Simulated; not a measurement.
**WB+ (quintet): PBE, r2SCAN, PBE0, B3LYP, wB97M-V, B2PLYP, RPA-PBE over vertical gaps between states, def2-TZVPP**

Aim: run WB+ (quintet) with these functionals over vertical gaps between states, and hold them against the top wave-function level at the same points.

Computed with an electronic-structure code, Gaussian basis. Level: def2-TZVPP, all electrons in the functionals, frozen cores in the correlation of double hybrids and RPA.

The runs, in order: PBE, r2SCAN, PBE0, B3LYP, wB97M-V, B2PLYP, RPA-PBE, at charge 1, quintet; charge 1, triplet; charge 1, septet.

9 further runs of the same task are left out: 2 for a known fault of the program, 1 that didn't finish, 6 set aside as unsound or not needed.

## (1) The system

The geometry is a PBE0/def2-TZVP stationary point (not a proven minimum). No spin-orbit coupling is included. Elements past krypton take def2 core potentials.

2 atoms, charge 1, spin multiplicity 5.

Atoms are counted from 1 here; the program's logs count them from 0.

Bond lengths: W1–B2 2.058 Å.

No dispersion term is added; wB97M-V holds VV10 nonlocal correlation. B3LYP takes the VWN-RPA correlation.

The geometry shown and the zero of energy belong to the point charge 1, quintet. The yardstick, UCCSD(T), and other wave-function levels (R restricted, U unrestricted, valence and pair active spaces) come from earlier runs.

## (2) PBE, charge 1, quintet

Contents of in.yaml:

```yaml
crystal:
  periodic: [false, false, false]
  atoms:
    - {symbol: W, position_ang: [0.000000, 0.000000, 0.000000]}
    - {symbol: B, position_ang: [0.000000, 0.000000, 2.058400]}
basis:
  gaussian: {orbitals: def2-TZVPP}
total_charge: 1
magnetization: {spin_polarized: true, initial_magnetization: 4}
hamiltonian: {xc: {name: PBE}}
output: {orbitals: {seedname: orbitals}}
```

Started as:

```
> dft run in.yaml --threads 1 --pin off --events-out ev --progress --plain --max-ram 4096MiB --backend cpu
```

Standard output:

```text
Functional definition: PBE
  name "PBE"
  cite "Perdew, Burke & Ernzerhof, Phys. Rev. Lett. 77, 3865 (1996) doi:10.1103/PhysRevLett.77.3865"
  parent pbe
  parameter kappa = 0.804
  parameter beta = 0.06672455060314922
  exchange = pbe_x(kappa = kappa, mu = beta*pi^2/3)
  correlation = pbe_c(beta = beta)
504 factors; their error is unknown
mean field evaluation 1: about -2480.5882 eV, gradient 3.5e1 eV
mean field evaluation 2: about -2453.2881 eV, gradient 6.6e1 eV
mean field evaluation 4: about -2487.0232 eV, gradient 3.8e0 eV
mean field evaluation 8: about -2487.2326 eV, gradient 3.4e-1 eV
mean field evaluation 16: about -2487.2279 eV, gradient 2.7e-4 eV
mean field evaluation 32: about -2487.2880 eV, gradient 1.4e-5 eV
mean field evaluation 64: about -2487.2279 eV, gradient 4.3e-6 eV
mean field evaluation 96: about -2486.8774 eV, gradient 6.9e-1 eV
mean field evaluation 128: about -2486.6791 eV, gradient 7.9e0 eV
mean field evaluation 160: about -2486.7508 eV, gradient 1.2e0 eV
mean field evaluation 192: about -2487.0753 eV, gradient 2.1e0 eV
mean field evaluation 224: about -2486.0694 eV, gradient 6.8e0 eV
mean field evaluation 256: about -2487.1139 eV, gradient 2.0e0 eV
mean field -2487.40625377 eV, -91.4104938014 hartree, gradient 1.9e-6 eV, S^2 6.952641; 24 other end points of the search recorded, 0 dependent functions left out
reference -2487.40629350 eV, -91.4104952614 hartree; 11, 7 occupied and 76, 80 virtual orbitals, 504 factors
Total energy: -2487.40629350 eV, -91.4104952614 hartree
```

Run time: 22 s. Hardware: 1 thread of AMD EPYC 7R13, shared host.

From the report: ⟨S²⟩ of the determinant 6.953 (pure quintet: 6.00). The determinant is far from a pure spin state, so its energy mixes those of several spin states (harmless only where they are near-degenerate, as at dissociation).

## (3) PBE, charge 1, triplet

in.yaml: that of step 2 with these lines changed.

```diff
@@ -8,3 +8,3 @@
 total_charge: 1
-magnetization: {spin_polarized: true, initial_magnetization: 4}
+magnetization: {spin_polarized: true, initial_magnetization: 2}
 hamiltonian: {xc: {name: PBE}}
```

The command is unchanged.

Standard output (excerpt; [...] marks lines left out):

```text
Functional definition: PBE
  name "PBE"
  cite "Perdew, Burke & Ernzerhof, Phys. Rev. Lett. 77, 3865 (1996) doi:10.1103/PhysRevLett.77.3865"
  parent pbe
[...]
504 factors; their error is unknown
[...]
mean field -2486.99673503 eV, -91.3954442653 hartree, gradient 4.9e-6 eV, S^2 3.495755; 35 other end points of the search recorded, 0 dependent functions left out
reference -2486.99677351 eV, -91.3954456796 hartree; 10, 8 occupied and 77, 79 virtual orbitals, 504 factors
Total energy: -2486.99677351 eV, -91.3954456796 hartree
```

Wall time 46 s (1 thread of AMD EPYC 7R13, shared host).

From the report: ⟨S²⟩ of the determinant 3.496 (pure triplet: 2.00). The determinant is far from a pure spin state, so its energy mixes those of several spin states (harmless only where they are near-degenerate, as at dissociation).

From charge 1, quintet: +0.410 eV.

## (4) PBE, charge 1, septet

in.yaml: that of step 3 with these lines changed.

```diff
@@ -8,3 +8,3 @@
 total_charge: 1
-magnetization: {spin_polarized: true, initial_magnetization: 2}
+magnetization: {spin_polarized: true, initial_magnetization: 6}
 hamiltonian: {xc: {name: PBE}}
```

Launched as before.

Standard output:

```text
Functional definition: PBE
  name "PBE"
  cite "Perdew, Burke & Ernzerhof, Phys. Rev. Lett. 77, 3865 (1996) doi:10.1103/PhysRevLett.77.3865"
  parent pbe
  parameter kappa = 0.804
  parameter beta = 0.06672455060314922
  exchange = pbe_x(kappa = kappa, mu = beta*pi^2/3)
  correlation = pbe_c(beta = beta)
504 factors; their error is unknown
mean field evaluation 1: about -2484.0145 eV, gradient 2.7e1 eV
mean field evaluation 2: about -2481.1775 eV, gradient 3.6e1 eV
mean field evaluation 4: about -2487.9133 eV, gradient 3.1e0 eV
mean field evaluation 8: about -2487.9560 eV, gradient 4.2e-2 eV
mean field evaluation 16: about -2487.9521 eV, gradient 2.5e-5 eV
mean field -2487.95206307 eV, -91.4305519232 hartree, gradient 8.4e-6 eV, S^2 12.004327; 0 other end points of the search recorded, 0 dependent functions left out
reference -2487.95210691 eV, -91.4305535346 hartree; 12, 6 occupied and 75, 81 virtual orbitals, 504 factors
Total energy: -2487.95210691 eV, -91.4305535346 hartree
```

Run time: 1.6 s. Hardware: 1 thread of AMD EPYC 7R13, shared host.

From the report: ⟨S²⟩ of the determinant 12.004 (pure septet: 12.00).

From charge 1, quintet: -0.546 eV.

## (5) r2SCAN, charge 1, quintet

Contents of in.yaml:

```yaml
crystal:
  periodic: [false, false, false]
  atoms:
    - {symbol: W, position_ang: [0.000000, 0.000000, 0.000000]}
    - {symbol: B, position_ang: [0.000000, 0.000000, 2.058400]}
basis:
  gaussian: {orbitals: def2-TZVPP}
total_charge: 1
magnetization: {spin_polarized: true, initial_magnetization: 4}
hamiltonian: {xc: {name: r2SCAN}}
```

The command is unchanged.

Standard output (excerpt; [...] marks lines left out):

```text
Functional definition: r2SCAN
  name "r2SCAN"
  cite "Furness, Kaplan, Ning, Perdew & Sun, J. Phys. Chem. Lett. 11, 8208 (2020) doi:10.1021/acs.jpclett.0c02405"
  cite "Furness, Kaplan, Ning, Perdew & Sun, J. Phys. Chem. Lett. 11, 9248 (2020) doi:10.1021/acs.jpclett.0c03077"
  parent r2scan
[...]
504 factors; their error is unknown
[...]
mean field -2488.31993114 eV, -91.4440708254 hartree, gradient 9.4e-6 eV, S^2 6.979141; 14 other end points of the search recorded, 0 dependent functions left out
reference -2488.31994803 eV, -91.4440714462 hartree; 11, 7 occupied and 76, 80 virtual orbitals, 504 factors
Total energy: -2488.31994803 eV, -91.4440714462 hartree
```

It took 36 s on 1 thread of AMD EPYC 7R13, shared host.

From the report: ⟨S²⟩ of the determinant 6.979 (pure quintet: 6.00). The determinant is far from a pure spin state, so its energy mixes those of several spin states (harmless only where they are near-degenerate, as at dissociation).

## (6) r2SCAN, charge 1, triplet

in.yaml: that of step 5 with these lines changed.

```diff
@@ -8,3 +8,3 @@
 total_charge: 1
-magnetization: {spin_polarized: true, initial_magnetization: 4}
+magnetization: {spin_polarized: true, initial_magnetization: 2}
 hamiltonian: {xc: {name: r2SCAN}}
```

Launched as before.

Standard output (excerpt; [...] marks lines left out):

```text
Functional definition: r2SCAN
  name "r2SCAN"
  cite "Furness, Kaplan, Ning, Perdew & Sun, J. Phys. Chem. Lett. 11, 8208 (2020) doi:10.1021/acs.jpclett.0c02405"
  cite "Furness, Kaplan, Ning, Perdew & Sun, J. Phys. Chem. Lett. 11, 9248 (2020) doi:10.1021/acs.jpclett.0c03077"
  parent r2scan
[...]
504 factors; their error is unknown
[...]
mean field -2487.83903488 eV, -91.4263982140 hartree, gradient 8.9e-6 eV, S^2 3.655717; 41 other end points of the search recorded, 0 dependent functions left out
reference -2487.83905125 eV, -91.4263988157 hartree; 10, 8 occupied and 77, 79 virtual orbitals, 504 factors
Total energy: -2487.83905125 eV, -91.4263988157 hartree
```

Wall time 1.9 min (1 thread of AMD EPYC 7R13, shared host); peak memory 0.26 GiB.

From the report: ⟨S²⟩ of the determinant 3.656 (pure triplet: 2.00). The determinant is far from a pure spin state, so its energy mixes those of several spin states (harmless only where they are near-degenerate, as at dissociation).

From charge 1, quintet: +0.481 eV.

## (7) r2SCAN, charge 1, septet

in.yaml: that of step 6 with these lines changed.

```diff
@@ -8,3 +8,3 @@
 total_charge: 1
-magnetization: {spin_polarized: true, initial_magnetization: 2}
+magnetization: {spin_polarized: true, initial_magnetization: 6}
 hamiltonian: {xc: {name: r2SCAN}}
```

The command is unchanged.

Standard output:

```text
Functional definition: r2SCAN
  name "r2SCAN"
  cite "Furness, Kaplan, Ning, Perdew & Sun, J. Phys. Chem. Lett. 11, 8208 (2020) doi:10.1021/acs.jpclett.0c02405"
  cite "Furness, Kaplan, Ning, Perdew & Sun, J. Phys. Chem. Lett. 11, 9248 (2020) doi:10.1021/acs.jpclett.0c03077"
  parent r2scan
  parameter k0 = 0.174
  parameter k1 = 0.065
  parameter a1 = 4.9479
  exchange = r2scan_x(k0 = k0, k1 = k1, a1 = a1)
  correlation = r2scan_c
504 factors; their error is unknown
mean field evaluation 1: about -2485.6440 eV, gradient 2.6e1 eV
mean field evaluation 2: about -2483.3825 eV, gradient 3.2e1 eV
mean field evaluation 4: about -2488.9086 eV, gradient 1.7e0 eV
mean field evaluation 8: about -2488.9217 eV, gradient 9.4e-2 eV
mean field evaluation 16: about -2488.9217 eV, gradient 2.7e-5 eV
mean field -2488.92174384 eV, -91.4661870345 hartree, gradient 2.4e-5 eV, S^2 12.009859; 0 other end points of the search recorded, 0 dependent functions left out
reference -2488.92176088 eV, -91.4661876606 hartree; 12, 6 occupied and 75, 81 virtual orbitals, 504 factors
Total energy: -2488.92176088 eV, -91.4661876606 hartree
```

It took 3.2 s on 1 thread of AMD EPYC 7R13, shared host.

From the report: ⟨S²⟩ of the determinant 12.010 (pure septet: 12.00).

From charge 1, quintet: -0.602 eV.

## (8) PBE0, charge 1, quintet

in.yaml: that of step 7 with these lines changed.

```diff
@@ -8,3 +8,4 @@
 total_charge: 1
-magnetization: {spin_polarized: true, initial_magnetization: 6}
-hamiltonian: {xc: {name: r2SCAN}}
+magnetization: {spin_polarized: true, initial_magnetization: 4}
+hamiltonian: {xc: {name: PBE0}}
+output: {orbitals: {seedname: orbitals}}
```

Launched as before.

Standard output (excerpt; [...] marks lines left out):

```text
Functional definition: PBE0
  name "PBE0"
  cite "Adamo & Barone, J. Chem. Phys. 110, 6158 (1999) doi:10.1063/1.478522"
  cite "Perdew, Burke & Ernzerhof, Phys. Rev. Lett. 77, 3865 (1996) doi:10.1103/PhysRevLett.77.3865"
  parent pbe
[...]
569 factors; their error is unknown
[...]
mean field -2486.40656857 eV, -91.3737560480 hartree, gradient 4.1e-6 eV, S^2 6.962149; 13 other end points of the search recorded, 0 dependent functions left out
reference -2486.40659913 eV, -91.3737571711 hartree; 11, 7 occupied and 76, 80 virtual orbitals, 569 factors
Total energy: -2486.40659913 eV, -91.3737571711 hartree
```

Wall time 15 s (1 thread of AMD EPYC 7R13, shared host).

From the report: ⟨S²⟩ of the determinant 6.962 (pure quintet: 6.00). The determinant is far from a pure spin state, so its energy mixes those of several spin states (harmless only where they are near-degenerate, as at dissociation).

The fields below are evaluated on a grid from the run's orbitals.

Frontier orbitals at PBE0/def2-TZVPP (alpha spin), with the share of their density that lies nearest to each atom:

```
orbital  energy (eV)           lies on
 HOMO-1       -12.68           W1 98 %
   HOMO       -12.68           W1 98 %
   LUMO        -9.40  B2 51 %; W1 49 %
```

ELF in a plane through or near 2 of the atoms.

Values, 10 rows by 14 columns:
```
0.00 0.00 0.00 0.01 0.02 0.03 0.02 0.01 0.00 0.00 0.00 0.00 0.00 0.00
0.00 0.00 0.01 0.07 0.16 0.17 0.11 0.09 0.09 0.05 0.04 0.01 0.00 0.00
0.00 0.00 0.03 0.11 0.24 0.26 0.18 0.23 0.33 0.26 0.28 0.25 0.02 0.00
0.00 0.01 0.03 0.12 0.37 0.45 0.21 0.43 0.74 0.64 0.82 0.88 0.51 0.03
0.00 0.02 0.05 0.35 0.79 0.68 0.55 0.59 0.51 0.22 0.95 0.99 0.92 0.16
0.00 0.02 0.07 0.49 0.70 0.00 0.71 0.63 0.26 0.50 0.92 0.99 0.94 0.21
0.00 0.01 0.04 0.19 0.63 0.73 0.32 0.52 0.77 0.54 0.92 0.97 0.80 0.09
0.00 0.01 0.03 0.11 0.27 0.30 0.20 0.33 0.56 0.48 0.58 0.63 0.16 0.01
0.00 0.00 0.02 0.10 0.22 0.24 0.16 0.18 0.23 0.17 0.16 0.12 0.01 0.00
0.00 0.00 0.00 0.03 0.08 0.09 0.06 0.04 0.02 0.01 0.00 0.00 0.00 0.00
```
The map spans 7.3 Å across and 5.2 Å up, centred on the molecule. Atoms in the plane (x, y in Å): W1 (-1.0, 0.0), B2 (1.0, 0.0).

log10 of the density (e/Å³) in the same plane.

Ten even steps from '0' (-4.0) to '9' (1.1):
```
0000112222222222111110000000
0001122333333333222211100000
0011233444444443333322211000
0122334455555444444433221100
0122344555555555444443322110
0123345566666555555554432210
1233455677776666666655443221
1233456788887777766665543321
1233467899998777787776543321
1234567898698777899776554321
1234567898698777899776554321
1233467899998777777776543321
1233456788887777766666543321
1233455677776666666655443221
0123345566666555555554432210
0122344555555555444443322110
0122334455555444444433221100
0011233444444443333322211000
0001122333333332222211100000
0000112222222222111110000000
```
The map spans 7.3 Å across and 5.2 Å up, centred on the molecule. Atoms in the plane (x, y in Å): W1 (-1.0, 0.0), B2 (1.0, 0.0).

On the surface of density 0.002 e/bohr³ the electrostatic potential runs from 4.59 V near B2 to 9.21 V near W1.

The spin density lies nearest to W1 78 %; B2 22 % (both signs).

## (9) PBE0, charge 1, triplet

in.yaml: that of step 8 with these lines changed.

```diff
@@ -8,3 +8,3 @@
 total_charge: 1
-magnetization: {spin_polarized: true, initial_magnetization: 4}
+magnetization: {spin_polarized: true, initial_magnetization: 2}
 hamiltonian: {xc: {name: PBE0}}
```

The command is unchanged.

Standard output (excerpt; [...] marks lines left out):

```text
Functional definition: PBE0
  name "PBE0"
  cite "Adamo & Barone, J. Chem. Phys. 110, 6158 (1999) doi:10.1063/1.478522"
  cite "Perdew, Burke & Ernzerhof, Phys. Rev. Lett. 77, 3865 (1996) doi:10.1103/PhysRevLett.77.3865"
  parent pbe
[...]
569 factors; their error is unknown
[...]
mean field -2485.85511363 eV, -91.3534904526 hartree, gradient 4.2e-6 eV, S^2 3.548757; 21 other end points of the search recorded, 0 dependent functions left out
reference -2485.85514299 eV, -91.3534915317 hartree; 10, 8 occupied and 77, 79 virtual orbitals, 569 factors
Total energy: -2485.85514299 eV, -91.3534915317 hartree
```

It took 37 s on 1 thread of AMD EPYC 7R13, shared host.

From the report: ⟨S²⟩ of the determinant 3.549 (pure triplet: 2.00). The determinant is far from a pure spin state, so its energy mixes those of several spin states (harmless only where they are near-degenerate, as at dissociation).

From charge 1, quintet: +0.551 eV.

## (10) PBE0, charge 1, septet

in.yaml: that of step 9 with these lines changed.

```diff
@@ -8,3 +8,3 @@
 total_charge: 1
-magnetization: {spin_polarized: true, initial_magnetization: 2}
+magnetization: {spin_polarized: true, initial_magnetization: 6}
 hamiltonian: {xc: {name: PBE0}}
```

The command is unchanged.

Standard output:

```text
Functional definition: PBE0
  name "PBE0"
  cite "Adamo & Barone, J. Chem. Phys. 110, 6158 (1999) doi:10.1063/1.478522"
  cite "Perdew, Burke & Ernzerhof, Phys. Rev. Lett. 77, 3865 (1996) doi:10.1103/PhysRevLett.77.3865"
  parent pbe
  parameter a = 0.25
  parameter kappa = 0.804
  parameter beta = 0.06672455060314922
  exchange = (1 - a)*pbe_x(kappa = kappa, mu = beta*pi^2/3) + a*exact_x
  correlation = pbe_c(beta = beta)
569 factors; their error is unknown
mean field evaluation 1: about -2484.2555 eV, gradient 2.4e1 eV
mean field evaluation 2: about -2483.4660 eV, gradient 2.6e1 eV
mean field evaluation 4: about -2486.9171 eV, gradient 1.2e0 eV
mean field evaluation 8: about -2486.9359 eV, gradient 7.2e-2 eV
mean field evaluation 16: about -2486.9359 eV, gradient 1.8e-5 eV
mean field -2486.93592990 eV, -91.3932097181 hartree, gradient 1.8e-5 eV, S^2 12.007535; 0 other end points of the search recorded, 0 dependent functions left out
reference -2486.93596328 eV, -91.3932109448 hartree; 12, 6 occupied and 75, 81 virtual orbitals, 569 factors
Total energy: -2486.93596328 eV, -91.3932109448 hartree
```

Run time: 1.6 s. Hardware: 1 thread of AMD EPYC 7R13, shared host.

From the report: ⟨S²⟩ of the determinant 12.008 (pure septet: 12.00).

From charge 1, quintet: -0.529 eV.

## (11) B3LYP, charge 1, quintet

Contents of in.yaml:

```yaml
crystal:
  periodic: [false, false, false]
  atoms:
    - {symbol: W, position_ang: [0.000000, 0.000000, 0.000000]}
    - {symbol: B, position_ang: [0.000000, 0.000000, 2.058400]}
basis:
  gaussian: {orbitals: def2-TZVPP}
total_charge: 1
magnetization: {spin_polarized: true, initial_magnetization: 4}
hamiltonian: {xc: {name: B3LYP}}
```

Same command.

Standard output (excerpt; [...] marks lines left out):

```text
Functional definition: B3LYP
  name "B3LYP"
  cite "Stephens, Devlin, Chabalowski & Frisch, J. Phys. Chem. 98, 11623 (1994) doi:10.1021/j100096a001"
  cite "Becke, Phys. Rev. A 38, 3098 (1988) doi:10.1103/PhysRevA.38.3098"
  cite "Lee, Yang & Parr, Phys. Rev. B 37, 785 (1988) doi:10.1103/PhysRevB.37.785"
  cite "Vosko, Wilk & Nusair, Can. J. Phys. 58, 1200 (1980) doi:10.1139/p80-159"
[...]
549 factors; their error is unknown
[...]
mean field -2488.09422056 eV, -91.4357761149 hartree, gradient 1.0e-5 eV, S^2 6.954716; 16 other end points of the search recorded, 0 dependent functions left out
reference -2488.09441169 eV, -91.4357831385 hartree; 11, 7 occupied and 76, 80 virtual orbitals, 549 factors
Total energy: -2488.09441169 eV, -91.4357831385 hartree
```

It took 14 s on 1 thread of AMD EPYC 7R13, shared host.

From the report: ⟨S²⟩ of the determinant 6.955 (pure quintet: 6.00). The determinant is far from a pure spin state, so its energy mixes those of several spin states (harmless only where they are near-degenerate, as at dissociation).

## (12) B3LYP, charge 1, triplet

in.yaml: that of step 11 with these lines changed.

```diff
@@ -8,3 +8,3 @@
 total_charge: 1
-magnetization: {spin_polarized: true, initial_magnetization: 4}
+magnetization: {spin_polarized: true, initial_magnetization: 2}
 hamiltonian: {xc: {name: B3LYP}}
```

The command is unchanged.

Standard output (excerpt; [...] marks lines left out):

```text
Functional definition: B3LYP
  name "B3LYP"
  cite "Stephens, Devlin, Chabalowski & Frisch, J. Phys. Chem. 98, 11623 (1994) doi:10.1021/j100096a001"
  cite "Becke, Phys. Rev. A 38, 3098 (1988) doi:10.1103/PhysRevA.38.3098"
  cite "Lee, Yang & Parr, Phys. Rev. B 37, 785 (1988) doi:10.1103/PhysRevB.37.785"
  cite "Vosko, Wilk & Nusair, Can. J. Phys. 58, 1200 (1980) doi:10.1139/p80-159"
[...]
549 factors; their error is unknown
[...]
mean field -2487.75061305 eV, -91.4231487716 hartree, gradient 1.8e-5 eV, S^2 3.469393; 29 other end points of the search recorded, 0 dependent functions left out
reference -2487.75080347 eV, -91.4231557693 hartree; 10, 8 occupied and 77, 79 virtual orbitals, 549 factors
Total energy: -2487.75080347 eV, -91.4231557693 hartree
```

It took 58 s on 1 thread of AMD EPYC 7R13, shared host.

From the report: ⟨S²⟩ of the determinant 3.469 (pure triplet: 2.00). The determinant is far from a pure spin state, so its energy mixes those of several spin states (harmless only where they are near-degenerate, as at dissociation).

From charge 1, quintet: +0.344 eV.

## (13) B3LYP, charge 1, septet

in.yaml: that of step 12 with these lines changed.

```diff
@@ -8,3 +8,3 @@
 total_charge: 1
-magnetization: {spin_polarized: true, initial_magnetization: 2}
+magnetization: {spin_polarized: true, initial_magnetization: 6}
 hamiltonian: {xc: {name: B3LYP}}
```

Launched as before.

Standard output (excerpt; [...] marks lines left out):

```text
Functional definition: B3LYP
  name "B3LYP"
  cite "Stephens, Devlin, Chabalowski & Frisch, J. Phys. Chem. 98, 11623 (1994) doi:10.1021/j100096a001"
  cite "Becke, Phys. Rev. A 38, 3098 (1988) doi:10.1103/PhysRevA.38.3098"
  cite "Lee, Yang & Parr, Phys. Rev. B 37, 785 (1988) doi:10.1103/PhysRevB.37.785"
  cite "Vosko, Wilk & Nusair, Can. J. Phys. 58, 1200 (1980) doi:10.1139/p80-159"
[...]
549 factors; their error is unknown
[...]
mean field -2488.53046736 eV, -91.4518078888 hartree, gradient 1.1e-5 eV, S^2 12.004684; 0 other end points of the search recorded, 0 dependent functions left out
reference -2488.53066126 eV, -91.4518150146 hartree; 12, 6 occupied and 75, 81 virtual orbitals, 549 factors
Total energy: -2488.53066126 eV, -91.4518150146 hartree
```

Wall time 1.8 s (1 thread of AMD EPYC 7R13, shared host).

From the report: ⟨S²⟩ of the determinant 12.005 (pure septet: 12.00).

From charge 1, quintet: -0.436 eV.

[end of part 1 of 2]
